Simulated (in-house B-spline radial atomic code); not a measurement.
# Th: excited configurations

Aim: the energies of several excited configurations of Th above a reference configuration, each from its own self-consistent run.

The numbers are computed with in-house B-spline radial atomic code version 1 (Dirac-Hartree-Fock, average of configuration, Fermi nucleus, basis-set limit), except any that are marked as measured or tabulated.

### Step 1. The atom as given

* element: thorium (Z = 90)
* charge: 0
* electrons: 90
* configuration: [Rn] 6d2 7s2
* Hamiltonian: Dirac-Coulomb
* nucleus: Fermi, rms radius 5.785 fm

The outer shells:

[Rn] 6d2 7s2
```
[Rn] core
6d [↑ ][↑ ][  ][  ][  ]
7s [↑↓]
```

The boxes draw the filling by Hund's rule, which heavy ions in jj coupling don't follow; these runs average over all states of the configuration.

The run's settings:

```ini
Z = 90
electrons = 90.0
configuration = [Rn] 6d2 7s2
hamiltonian = dirac
method = hf
spin_polarised = False
nucleus = fermi
rms_radius = 5.7848
mass_number = 232
atomic_mass = 232.038053606
speed_of_light = 137.035999084
```

From the earlier run of the reference: total energy -26510.488602 hartree. Levels, eight at most:

| orbital | occupation | energy (eV) | <r> (bohr) |
| --- | --- | --- | --- |
| 5d3/2 | 4 | -108.34 | 0.9135 |
| 5d5/2 | 6 | -101.19 | 0.9414 |
| 6s1/2 | 2 | -56.218 | 1.559 |
| 6p1/2 | 2 | -35.855 | 1.733 |
| 6p3/2 | 4 | -27.267 | 1.950 |
| 6d3/2 | 0.8 | -6.068 | 3.035 |
| 6d5/2 | 1.2 | -5.733 | 3.162 |
| 7s1/2 | 2 | -5.699 | 4.307 |

### Step 2. Run with [Rn] 6d1 7s2 11f1

The settings differ from step 1 so:

```diff
@@ -2,3 +2,3 @@
 electrons = 90.0
-configuration = [Rn] 6d2 7s2
+configuration = [Rn] 6d1 7s2 11f1
 hamiltonian = dirac
```

Main fields of the result record, rounded:

```text
status: converged
warnings: ["11f5/2 reaches the box edge", "11f7/2 reaches the box edge"]
iterations: 11
energy [hartree]: {"total": -26510.3051906, "kinetic": 32041.3523047, "nuclear": -68004.6215234, "coulomb": 9900.2213018, "exact_exchange": -447.257273654}
breit [hartree]: {"gaunt": 38.78593, "retardation": -4.097283, "frequency_dependence": -0.9002508}
qed [hartree]: {"self_energy": 30.82892, "uehling": -7.432829, "wichmann_kroll": 0.3858024}
recoil [hartree]: 0.03605243
total_with_corrections [hartree]: -26452.6988526
orbitals [hartree, bohr; first row names the columns]:
  - ["name", "occ", "eps", "<r>"]
  - ["1s1/2", 2.0, -4058.6907, 0.014104]
  - ["2s1/2", 2.0, -758.81687, 0.058447]
  - ["2p1/2", 2.0, -730.1634, 0.047527]
  - ["2p3/2", 4.0, -603.85265, 0.057442]
  - ["3s1/2", 2.0, -193.3748, 0.15193]
  - ["3p1/2", 2.0, -180.40108, 0.14306]
  - ["3p3/2", 4.0, -151.15936, 0.16087]
  - ["3d3/2", 4.0, -130.57397, 0.13914]
  - ["3d5/2", 6.0, -124.62153, 0.14444]
  - ["4s1/2", 2.0, -50.457173, 0.33132]
  - ["4p1/2", 2.0, -44.612248, 0.33037]
  - ["4p3/2", 4.0, -36.979136, 0.3649]
  - ["4d3/2", 4.0, -27.587265, 0.36319]
  - ["4d5/2", 6.0, -26.164559, 0.37388]
  - ["5s1/2", 2.0, -11.830608, 0.70207]
  - ["5p1/2", 2.0, -9.5117235, 0.73315]
  - ["5p3/2", 4.0, -7.7683549, 0.80784]
  - ["4f5/2", 6.0, -13.797682, 0.36694]
  - ["4f7/2", 8.0, -13.43958, 0.37232]
  - ["5d3/2", 4.0, -4.2422791, 0.91364]
  - ["5d5/2", 6.0, -3.979564, 0.94147]
  - ["6s1/2", 2.0, -2.3266066, 1.5523]
  - ["6p1/2", 2.0, -1.5696967, 1.7208]
  - ["6p3/2", 4.0, -1.24978, 1.93]
  - ["6d3/2", 0.4, -0.46381531, 2.7878]
  - ["6d5/2", 0.6, -0.44874172, 2.8817]
  - ["7s1/2", 2.0, -0.41135554, 3.8789]
  - ["11f5/2", 0.42857, -0.006154827, 115.82]
  - ["11f7/2", 0.57143, -0.0061375827, 116.14]
sum_r [bohr^k]: {"-1": 755.7307, "1": 171.0631, "2": 15211.57}
energy_minus_base [hartree]: 0.18341132
energy_minus_base_with_corrections [hartree]: 0.184299887
```

Run time: 9.7 s. Hardware: 1 thread, shared host.

energy_minus_base is the energy less that of the reference run.

Radial density 4πr²n(r) and radial functions P(r) = rR(r):

| r (bohr) | 4πr²n | 6d5/2 | 11f7/2 |
| --- | --- | --- | --- |
| 0.00319 | 79.46 | 0.0001 | 0.0000 |
| 0.00577 | 122.7 | 0.0005 | 0.0000 |
| 0.0104 | 136.9 | 0.0027 | 0.0000 |
| 0.0189 | 121.0 | 0.0119 | 0.0000 |
| 0.0341 | 161.1 | 0.0430 | 0.0002 |
| 0.0617 | 150.9 | 0.1081 | 0.0012 |
| 0.111 | 164.6 | 0.1178 | 0.0052 |
| 0.202 | 102.7 | -0.1009 | 0.0121 |
| 0.364 | 104.4 | -0.1231 | 0.0083 |
| 0.659 | 36.97 | 0.2906 | -0.0151 |
| 1.19 | 13.53 | -0.0518 | -0.0291 |
| 2.15 | 4.396 | -0.6458 | -0.0196 |
| 3.89 | 0.9339 | -0.4225 | -0.0005 |
| 7.04 | 0.04952 | -0.0622 | 0.0336 |
| 12.7 | 0.002359 | -0.0009 | 0.0488 |
| 23.0 | 0.003801 | 0.0000 | -0.0616 |
| 41.6 | 0.003973 | 0.0000 | 0.0635 |
| 75.2 | 0.001134 | 0.0000 | 0.0325 |
| 136 | 0.01723 | 0.0000 | -0.1313 |
| 243 | 5.994e-08 | 0.0000 | -0.0002 |

Clear maxima of the radial density (full grid of the record): 0.010, 0.046, 0.11, 0.27, 23, 56, 136 bohr.

X-ray form factor of the spherical density:

| sinθ/λ (1/Å) | f (electrons) |
| --- | --- |
| 0 | 90.000 |
| 0.1 | 83.635 |
| 0.2 | 74.939 |
| 0.3 | 67.004 |
| 0.4 | 60.147 |
| 0.6 | 49.194 |
| 0.8 | 40.801 |
| 1 | 34.416 |
| 1.4 | 25.240 |
| 1.8 | 19.169 |
| 2.5 | 14.016 |
| 4 | 8.444 |
| 6 | 4.980 |

### Step 3. Run with [Xe] 4f14 5d10 5f1 6s2 6p5 6d2 7s2

The settings differ from step 2 so:

```diff
@@ -2,3 +2,3 @@
 electrons = 90.0
-configuration = [Rn] 6d1 7s2 11f1
+configuration = [Xe] 4f14 5d10 5f1 6s2 6p5 6d2 7s2
 hamiltonian = dirac
```

Results of the run:

```text
status: converged
iterations: 12
energy [hartree]: {"total": -26509.6601741, "kinetic": 32039.9371249, "nuclear": -68030.7487281, "coulomb": 9927.98861446, "exact_exchange": -446.837185347}
breit [hartree]: {"gaunt": 38.77887, "retardation": -4.096274, "frequency_dependence": -0.8999744}
qed [hartree]: {"self_energy": 30.82738, "uehling": -7.432591, "wichmann_kroll": 0.3857893}
recoil [hartree]: 0.03604963
total_with_corrections [hartree]: -26452.0609314
orbitals [hartree, bohr; first row names the columns]:
  - ["name", "occ", "eps", "<r>"]
  - ["1s1/2", 2.0, -4058.3926, 0.014104]
  - ["2s1/2", 2.0, -758.5, 0.058446]
  - ["2p1/2", 2.0, -729.84982, 0.047527]
  - ["2p3/2", 4.0, -603.53581, 0.057442]
  - ["3s1/2", 2.0, -193.04282, 0.15193]
  - ["3p1/2", 2.0, -180.06981, 0.14306]
  - ["3p3/2", 4.0, -150.8274, 0.16087]
  - ["3d3/2", 4.0, -130.24484, 0.13914]
  - ["3d5/2", 6.0, -124.29185, 0.14444]
  - ["4s1/2", 2.0, -50.124673, 0.33133]
  - ["4p1/2", 2.0, -44.279836, 0.33039]
  - ["4p3/2", 4.0, -36.647218, 0.36492]
  - ["4d3/2", 4.0, -27.257385, 0.36318]
  - ["4d5/2", 6.0, -25.834648, 0.37388]
  - ["5s1/2", 2.0, -11.496523, 0.70275]
  - ["5p1/2", 2.0, -9.1814468, 0.73468]
  - ["5p3/2", 4.0, -7.4422851, 0.81012]
  - ["4f5/2", 6.0, -13.469102, 0.36693]
  - ["4f7/2", 8.0, -13.11099, 0.37231]
  - ["5d3/2", 4.0, -3.9319909, 0.91567]
  - ["5d5/2", 6.0, -3.6712189, 0.94404]
  - ["5f5/2", 0.42857, -0.32042137, 1.5661]
  - ["5f7/2", 0.57143, -0.30236439, 1.6023]
  - ["6s1/2", 2.0, -2.0027667, 1.5648]
  - ["6p1/2", 1.6667, -1.2924334, 1.7445]
  - ["6p3/2", 3.3333, -0.98781534, 1.964]
  - ["6d3/2", 0.8, -0.21558045, 3.1016]
  - ["6d5/2", 1.2, -0.20318617, 3.2335]
  - ["7s1/2", 2.0, -0.20921854, 4.3266]
sum_r [bohr^k]: {"-1": 756.021, "1": 59.41312, "2": 115.4696}
energy_minus_base [hartree]: 0.82842786
energy_minus_base_with_corrections [hartree]: 0.822221095
```

Wall time 2.4 s (1 thread, shared host).

### Step 4. Configuration [Xe] 4f14 5d10 6s2 6p5 6d2 7s2 9d1

The settings differ from step 3 so:

```diff
@@ -2,3 +2,3 @@
 electrons = 90.0
-configuration = [Xe] 4f14 5d10 5f1 6s2 6p5 6d2 7s2
+configuration = [Xe] 4f14 5d10 6s2 6p5 6d2 7s2 9d1
 hamiltonian = dirac
```

Results of the run:

```text
status: converged
iterations: 11
energy [hartree]: {"total": -26509.4705253, "kinetic": 32040.2528079, "nuclear": -67995.7337867, "coulomb": 9892.70929498, "exact_exchange": -446.69884149}
breit [hartree]: {"gaunt": 38.78314, "retardation": -4.096883, "frequency_dependence": -0.9000788}
qed [hartree]: {"self_energy": 30.82881, "uehling": -7.432872, "wichmann_kroll": 0.3858036}
recoil [hartree]: 0.03605345
total_with_corrections [hartree]: -26451.866543
orbitals [hartree, bohr; first row names the columns]:
  - ["name", "occ", "eps", "<r>"]
  - ["1s1/2", 2.0, -4058.7876, 0.014104]
  - ["2s1/2", 2.0, -758.9069, 0.058447]
  - ["2p1/2", 2.0, -730.25391, 0.047527]
  - ["2p3/2", 4.0, -603.94242, 0.057442]
  - ["3s1/2", 2.0, -193.46277, 0.15193]
  - ["3p1/2", 2.0, -180.48843, 0.14306]
  - ["3p3/2", 4.0, -151.24688, 0.16087]
  - ["3d3/2", 4.0, -130.66225, 0.13914]
  - ["3d5/2", 6.0, -124.70979, 0.14444]
  - ["4s1/2", 2.0, -50.543913, 0.33131]
  - ["4p1/2", 2.0, -44.69829, 0.33038]
  - ["4p3/2", 4.0, -37.065124, 0.36491]
  - ["4d3/2", 4.0, -27.674683, 0.36316]
  - ["4d5/2", 6.0, -26.251965, 0.37386]
  - ["5s1/2", 2.0, -11.913064, 0.70205]
  - ["5p1/2", 2.0, -9.5933208, 0.73374]
  - ["5p3/2", 4.0, -7.849417, 0.8086]
  - ["4f5/2", 6.0, -13.884768, 0.36692]
  - ["4f7/2", 8.0, -13.526691, 0.3723]
  - ["5d3/2", 4.0, -4.3225755, 0.91145]
  - ["5d5/2", 6.0, -4.059968, 0.93919]
  - ["6s1/2", 2.0, -2.3488201, 1.5403]
  - ["6p1/2", 1.6667, -1.6177209, 1.7067]
  - ["6p3/2", 3.3333, -1.2953088, 1.908]
  - ["6d3/2", 0.8, -0.46990385, 2.7071]
  - ["6d5/2", 1.2, -0.45080852, 2.8009]
  - ["7s1/2", 2.0, -0.40535241, 3.7883]
  - ["9d3/2", 0.4, -0.018737459, 37.422]
  - ["9d5/2", 0.6, -0.018597732, 37.753]
sum_r [bohr^k]: {"-1": 755.632, "1": 93.1817, "2": 1686.388}
energy_minus_base [hartree]: 1.01807658
energy_minus_base_with_corrections [hartree]: 1.01660953
```

It took 10 s on 1 thread, shared host.

### Step 5. Configuration [Xe] 4f14 5d9 6s2 6p6 6d2 7s2 7f1

The settings differ from step 4 so:

```diff
@@ -2,3 +2,3 @@
 electrons = 90.0
-configuration = [Xe] 4f14 5d10 6s2 6p5 6d2 7s2 9d1
+configuration = [Xe] 4f14 5d9 6s2 6p6 6d2 7s2 7f1
 hamiltonian = dirac
```

Results of the run:

```text
status: converged
iterations: 11
energy [hartree]: {"total": -26506.8769927, "kinetic": 32038.5323278, "nuclear": -67970.026494, "coulomb": 9870.57700626, "exact_exchange": -445.959832753}
breit [hartree]: {"gaunt": 38.78569, "retardation": -4.09719, "frequency_dependence": -0.9004656}
qed [hartree]: {"self_energy": 30.83104, "uehling": -7.433264, "wichmann_kroll": 0.3858249}
recoil [hartree]: 0.03605383
total_with_corrections [hartree]: -26449.2693098
orbitals [hartree, bohr; first row names the columns]:
  - ["name", "occ", "eps", "<r>"]
  - ["1s1/2", 2.0, -4059.0854, 0.014104]
  - ["2s1/2", 2.0, -759.21958, 0.058446]
  - ["2p1/2", 2.0, -730.56528, 0.047527]
  - ["2p3/2", 4.0, -604.25486, 0.057442]
  - ["3s1/2", 2.0, -193.76629, 0.15192]
  - ["3p1/2", 2.0, -180.79323, 0.14306]
  - ["3p3/2", 4.0, -151.54961, 0.16086]
  - ["3d3/2", 4.0, -130.96522, 0.13914]
  - ["3d5/2", 6.0, -125.01235, 0.14444]
  - ["4s1/2", 2.0, -50.833412, 0.33127]
  - ["4p1/2", 2.0, -44.987078, 0.33033]
  - ["4p3/2", 4.0, -37.352216, 0.36483]
  - ["4d3/2", 4.0, -27.956195, 0.36344]
  - ["4d5/2", 6.0, -26.532994, 0.37415]
  - ["5s1/2", 2.0, -12.142331, 0.69945]
  - ["5p1/2", 2.0, -9.8019202, 0.72961]
  - ["5p3/2", 4.0, -8.0377023, 0.80293]
  - ["4f5/2", 6.0, -14.168825, 0.36661]
  - ["4f7/2", 8.0, -13.810472, 0.37197]
  - ["5d3/2", 3.6, -4.5163166, 0.90286]
  - ["5d5/2", 5.4, -4.2482916, 0.92933]
  - ["6s1/2", 2.0, -2.4648868, 1.5202]
  - ["6p1/2", 2.0, -1.6836301, 1.6763]
  - ["6p3/2", 4.0, -1.3396771, 1.8721]
  - ["6d3/2", 0.8, -0.48894699, 2.6155]
  - ["6d5/2", 1.2, -0.46855938, 2.7076]
  - ["7s1/2", 2.0, -0.40502374, 3.7369]
  - ["7f5/2", 0.42857, -0.020078046, 31.287]
  - ["7f7/2", 0.57143, -0.020069511, 31.309]
sum_r [bohr^k]: {"-1": 755.3463, "1": 87.11795, "2": 1206.479}
energy_minus_base [hartree]: 3.61160927
energy_minus_base_with_corrections [hartree]: 3.61384264
```

Wall time 7.3 s (1 thread, shared host).

### Step 6. Configuration [Xe] 4f14 5d10 6s2 6p5 6d2 7s2 8f1

The settings differ from step 5 so:

```diff
@@ -2,3 +2,3 @@
 electrons = 90.0
-configuration = [Xe] 4f14 5d9 6s2 6p6 6d2 7s2 7f1
+configuration = [Xe] 4f14 5d10 6s2 6p5 6d2 7s2 8f1
 hamiltonian = dirac
```

Results of the run:

```text
status: converged
iterations: 11
energy [hartree]: {"total": -26509.465838, "kinetic": 32040.2487941, "nuclear": -67995.1018995, "coulomb": 9892.08580912, "exact_exchange": -446.69854165}
breit [hartree]: {"gaunt": 38.78314, "retardation": -4.096882, "frequency_dependence": -0.9000788}
qed [hartree]: {"self_energy": 30.82882, "uehling": -7.432873, "wichmann_kroll": 0.3858036}
recoil [hartree]: 0.03605343
total_with_corrections [hartree]: -26451.861854
orbitals [hartree, bohr; first row names the columns]:
  - ["name", "occ", "eps", "<r>"]
  - ["1s1/2", 2.0, -4058.7947, 0.014104]
  - ["2s1/2", 2.0, -758.91394, 0.058447]
  - ["2p1/2", 2.0, -730.26095, 0.047527]
  - ["2p3/2", 4.0, -603.94945, 0.057442]
  - ["3s1/2", 2.0, -193.46979, 0.15193]
  - ["3p1/2", 2.0, -180.49545, 0.14306]
  - ["3p3/2", 4.0, -151.2539, 0.16087]
  - ["3d3/2", 4.0, -130.66927, 0.13914]
  - ["3d5/2", 6.0, -124.71681, 0.14444]
  - ["4s1/2", 2.0, -50.55093, 0.33131]
  - ["4p1/2", 2.0, -44.705305, 0.33038]
  - ["4p3/2", 4.0, -37.072139, 0.36491]
  - ["4d3/2", 4.0, -27.681696, 0.36316]
  - ["4d5/2", 6.0, -26.258977, 0.37386]
  - ["5s1/2", 2.0, -11.920069, 0.70205]
  - ["5p1/2", 2.0, -9.6003199, 0.73374]
  - ["5p3/2", 4.0, -7.8564183, 0.8086]
  - ["4f5/2", 6.0, -13.891783, 0.36692]
  - ["4f7/2", 8.0, -13.533706, 0.3723]
  - ["5d3/2", 4.0, -4.3295788, 0.91145]
  - ["5d5/2", 6.0, -4.0669743, 0.93919]
  - ["6s1/2", 2.0, -2.3558221, 1.5403]
  - ["6p1/2", 1.6667, -1.6246846, 1.7067]
  - ["6p3/2", 3.3333, -1.3022551, 1.908]
  - ["6d3/2", 0.8, -0.47669, 2.7078]
  - ["6d5/2", 1.2, -0.45759212, 2.8015]
  - ["7s1/2", 2.0, -0.41216095, 3.7861]
  - ["8f5/2", 0.42857, -0.013915226, 47.855]
  - ["8f7/2", 0.57143, -0.013901896, 47.916]
sum_r [bohr^k]: {"-1": 755.6249, "1": 103.4476, "2": 2694.257}
energy_minus_base [hartree]: 1.02276398
energy_minus_base_with_corrections [hartree]: 1.0212985
```

Wall time 9.9 s (1 thread, shared host).

### Step 7. Configuration [Xe] 4f14 5d9 6s2 6p6 6d2 7s2 9d1

The settings differ from step 6 so:

```diff
@@ -2,3 +2,3 @@
 electrons = 90.0
-configuration = [Xe] 4f14 5d10 6s2 6p5 6d2 7s2 8f1
+configuration = [Xe] 4f14 5d9 6s2 6p6 6d2 7s2 9d1
 hamiltonian = dirac
```

Results of the run:

```text
status: converged
iterations: 10
energy [hartree]: {"total": -26506.8756245, "kinetic": 32038.5301966, "nuclear": -67969.566167, "coulomb": 9870.12056102, "exact_exchange": -445.960215082}
breit [hartree]: {"gaunt": 38.78569, "retardation": -4.09719, "frequency_dependence": -0.9004656}
qed [hartree]: {"self_energy": 30.83103, "uehling": -7.433263, "wichmann_kroll": 0.3858249}
recoil [hartree]: 0.03605383
total_with_corrections [hartree]: -26449.2679444
orbitals [hartree, bohr; first row names the columns]:
  - ["name", "occ", "eps", "<r>"]
  - ["1s1/2", 2.0, -4059.0905, 0.014104]
  - ["2s1/2", 2.0, -759.22467, 0.058446]
  - ["2p1/2", 2.0, -730.57038, 0.047527]
  - ["2p3/2", 4.0, -604.25996, 0.057442]
  - ["3s1/2", 2.0, -193.77139, 0.15192]
  - ["3p1/2", 2.0, -180.79833, 0.14306]
  - ["3p3/2", 4.0, -151.55472, 0.16086]
  - ["3d3/2", 4.0, -130.97033, 0.13914]
  - ["3d5/2", 6.0, -125.01745, 0.14444]
  - ["4s1/2", 2.0, -50.838523, 0.33127]
  - ["4p1/2", 2.0, -44.992191, 0.33033]
  - ["4p3/2", 4.0, -37.357329, 0.36483]
  - ["4d3/2", 4.0, -27.961311, 0.36344]
  - ["4d5/2", 6.0, -26.53811, 0.37415]
  - ["5s1/2", 2.0, -12.147456, 0.69945]
  - ["5p1/2", 2.0, -9.8070504, 0.72961]
  - ["5p3/2", 4.0, -8.042832, 0.80293]
  - ["4f5/2", 6.0, -14.173939, 0.36661]
  - ["4f7/2", 8.0, -13.815585, 0.37197]
  - ["5d3/2", 3.6, -4.5214487, 0.90286]
  - ["5d5/2", 5.4, -4.2534224, 0.92933]
  - ["6s1/2", 2.0, -2.4700358, 1.5202]
  - ["6p1/2", 2.0, -1.6888215, 1.6763]
  - ["6p3/2", 4.0, -1.3448909, 1.8721]
  - ["6d3/2", 0.8, -0.49432458, 2.6149]
  - ["6d5/2", 1.2, -0.4739409, 2.707]
  - ["7s1/2", 2.0, -0.4104036, 3.7388]
  - ["9d3/2", 0.4, -0.018844446, 37.174]
  - ["9d5/2", 0.6, -0.018704913, 37.501]
sum_r [bohr^k]: {"-1": 755.3412, "1": 93.19169, "2": 1665.484}
energy_minus_base [hartree]: 3.61297747
energy_minus_base_with_corrections [hartree]: 3.61520804
```

Wall time 9.5 s (1 thread, shared host).

### Step 8. All configurations in order

| net move | configuration | energy above the reference (eV) | with Breit, QED, recoil (eV) | largest <r> (bohr) |
| --- | --- | --- | --- | --- |
| 6d → 11f | [Rn] 6d1 7s2 11f1 | 4.991 | 5.015 | 116 |
| 6p → 5f | [Xe] 4f14 5d10 5f1 6s2 6p5 6d2 7s2 | 22.543 | 22.374 | 4.33 |
| 6p → 9d | [Xe] 4f14 5d10 6s2 6p5 6d2 7s2 9d1 | 27.703 | 27.663 | 37.8 |
| 6p → 8f | [Xe] 4f14 5d10 6s2 6p5 6d2 7s2 8f1 | 27.831 | 27.791 | 47.9 |
| 5d → 7f | [Xe] 4f14 5d9 6s2 6p6 6d2 7s2 7f1 | 98.277 | 98.338 | 31.3 |
| 5d → 9d | [Xe] 4f14 5d9 6s2 6p6 6d2 7s2 9d1 | 98.314 | 98.375 | 37.5 |

Quantum defects of the promoted electron, δ = n − ζ/√(−2ε) with ζ = 1 and ε its orbital energy in hartree:

| promotion | δ |
| --- | --- |
| 6p → 9d | 3.823 |
| 6p → 8f | 2.004 |
| 5d → 9d | 3.837 |

The energies run from 4.991 eV (6d → 11f) to 98.314 eV (5d → 9d). 5 of them lie more than 2 % above the ionisation threshold that Koopmans' theorem gives (5.699 eV), where such states can decay by emitting an electron. Two partly filled shells share a symmetry and can mix in the average, which may lower the energy, for: 6p → 9d; 5d → 7f; 5d → 9d. These are averages over configurations, without correlation, not spectroscopic levels.
